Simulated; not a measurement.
# CaNiGe: one candidate structure, part 2 of 2

Aim: relax CaNiGe from this start, structure listed in a database for this formula (P4/nmm, No. 129), and see where it ends.

DFT PBE, scalar-relativistic, plane waves, PAW. Earlier steps stand in the parts before.

## 4. Variant: mp_grid.shift [0.5, 0.5, 0.5], n_extra_bands 16

input.yaml reads:

```yaml
crystal:
  lattice:
    - [4.1966114041, 0.0, 0.0]
    - [0.0, 4.1966114041, 0.0]
    - [0.0, 0.0, 6.6529592665]
  atoms:
    - { symbol: Ca, position: [0.0, 0.5, 0.3209174406] }
    - { symbol: Ca, position: [0.5, 0.0, 0.6790825594] }
    - { symbol: Ni, position: [0.0, 0.0, 0.0], spin: 0.27 }
    - { symbol: Ni, position: [0.5, 0.5, 0.0], spin: 0.27 }
    - { symbol: Ge, position: [0.0, 0.5, 0.8151548876] }
    - { symbol: Ge, position: [0.5, 0.0, 0.1848451124] }
basis:
  ecutwfc: 420
kpoints:
  mp_grid: { grid: [10, 10, 6], shift: [0.5, 0.5, 0.5] }
hamiltonian:
  xc: pbe
scf:
  occupations: { method: gaussian, width: 0.1 }
  n_extra_bands: 16
output:
  forces: true
  eigenvalues: true
  stress: true
magnetization:
  spin_polarized: true
```

Started as:

```
> dft run input.yaml --threads 1 --pin off --max-ram 2560MiB --backend cpu --events-out ev --progress --plain --runs-dir out
```

Output, shortened:

```text
Warning: RAYON_NUM_THREADS=1 ignored (pool sized by the plan → 1); use --threads N
scf.n_extra_bands = 16 over 42 filled bands (N_el = 84.0): the run solves 58 bands
[...]
Pseudopotentials: kind: paw
Pseudopotential: Ca, paw, valence charge 10, recommended cutoff 420 eV (normal), Ca.paw
Pseudopotential: Ni, paw, valence charge 18, recommended cutoff 420 eV (normal), Ni.paw
Pseudopotential: Ge, paw, valence charge 14, recommended cutoff 420 eV (normal), Ge.paw
Functional definition: PBE
[...]
Crystal: 6 atoms, lattice volume = 117.169 Å³
Basis set: ecut = 420 eV, 2251 PW (Γ), exchange–correlation on 60×60×90 points (8 copies of the dense FFT grid, shifted against one another)
Bands: 58, of which v1, the nominal top of the filled ones, is band 42 counted from 1 (41 counted from 0)
Symmetry: 16 space group operations
Space group: P4/nmm (ITA 129), of the structure as read, at distance tolerance 4.9e-5 Å
Magnetic group: BNS 129.411 (UNI 1071), of the structure as read, at distance tolerance 4.9e-5 Å
k-points: 45 of 600
[...]
WARN: the starting moments were not kept: the SCF closed with an absolute magnetisation of 6.9e-6 μB, where they sum to 0.54 μB in size (2 sites). That is at most 0.1 of that sum. Measured as dr2_m measures the in/out step, that magnetisation stands 1.0e-11 eV from none, at or under the [...]
Spin contamination: 0.0000 ħ² per cell (⟨S²⟩ above its minimum at these occupations)
Per-site moments (μB) at R_I (Å): [(-4.2747022704124593e-7, 1.2348384475251648), (-4.274702272151919e-7, 1.2348384475251653), (-1.2753608190887519e-6, 1.0032500094536732), (-1.2753608188636279e-6, 1.0032500094536732), (-4.822220930862957e-8, 1.0032500094536732), (-4.822220947388852e-8, [...]
Free energy (F): -23906.419868 eV
[...]
E sigma→0 (E₀):  -23906.406641 eV
Entropy (-TS):   -0.026454 eV (-4.409 meV/atom)
Fermi energy:    10.567010 eV
[...]
--- Forces (eV/Å), atoms counted from 1 ---
  atom   1  Ca     0.00000000     0.00000000    -0.00130904
  atom   2  Ca     0.00000000     0.00000000     0.00130904
  atom   3  Ni     0.00000000     0.00000000     0.00000000
  atom   4  Ni     0.00000000     0.00000000    -0.00000000
  atom   5  Ge     0.00000000     0.00000000    -0.00354825
  atom   6  Ge     0.00000000     0.00000000     0.00354825
[...]
--- Stress (GPa, compression-positive) ---
        0.037662       0.000000       0.000000
        0.000000       0.037662       0.000000
        0.000000       0.000000      -0.080475
  P = ⅓ Tr σ = -0.0017 GPa (-0.017 kbar)
--- Band table (eV; the first three rows and the last of 90) ---
[...]
```

Run time: 51 s. Hardware: 1 thread of Arm Neoverse V2, shared host; peak memory 0.7 GiB.

| run | ending | energy change | pressure (GPa) | gap (eV) | force (eV/Å) | cycles | time |
| --- | --- | --- | --- | --- | --- | --- | --- |
| step 3 | converged | 0 | 0.0 | 0.00 | 0.00 | - | 6.2 min |
| variant | converged | +1.4 meV/atom | 0.0 | 0.00 | 0.00 | 16 | 51 s |

Changing the k-point mesh and band count moves the energy by +1.4 meV/atom. Sampling errors of the energy have no fixed sign. The other settings changed steer the path, not the converged energy, so the shift is the mesh's.

## 5. Results

The summary covers parts 1 to 2. Changes of volume or cell count from the first structure of part 1.

Formation energies count from the elements, computed with the same settings in runs not shown here.

| quantity | value |
| --- | --- |
| cell | a = 4.197 Å, b = 4.197 Å, c = 6.653 Å, α = 90.00°, β = 90.00°, γ = 90.00° |
| space group | P4/nmm (No. 129) |
| volume | 19.53 Å³/atom |
| gap on the mesh | none (metal) |
| formation energy from the elements | -0.549 eV/atom |

What this shows: The space group stayed P4/nmm, and from the first guess the volume went from 19.09 to 19.53 Å³/atom. With -0.55 eV/atom it lies under the elements, which doesn't yet make it stable against other compounds of them.
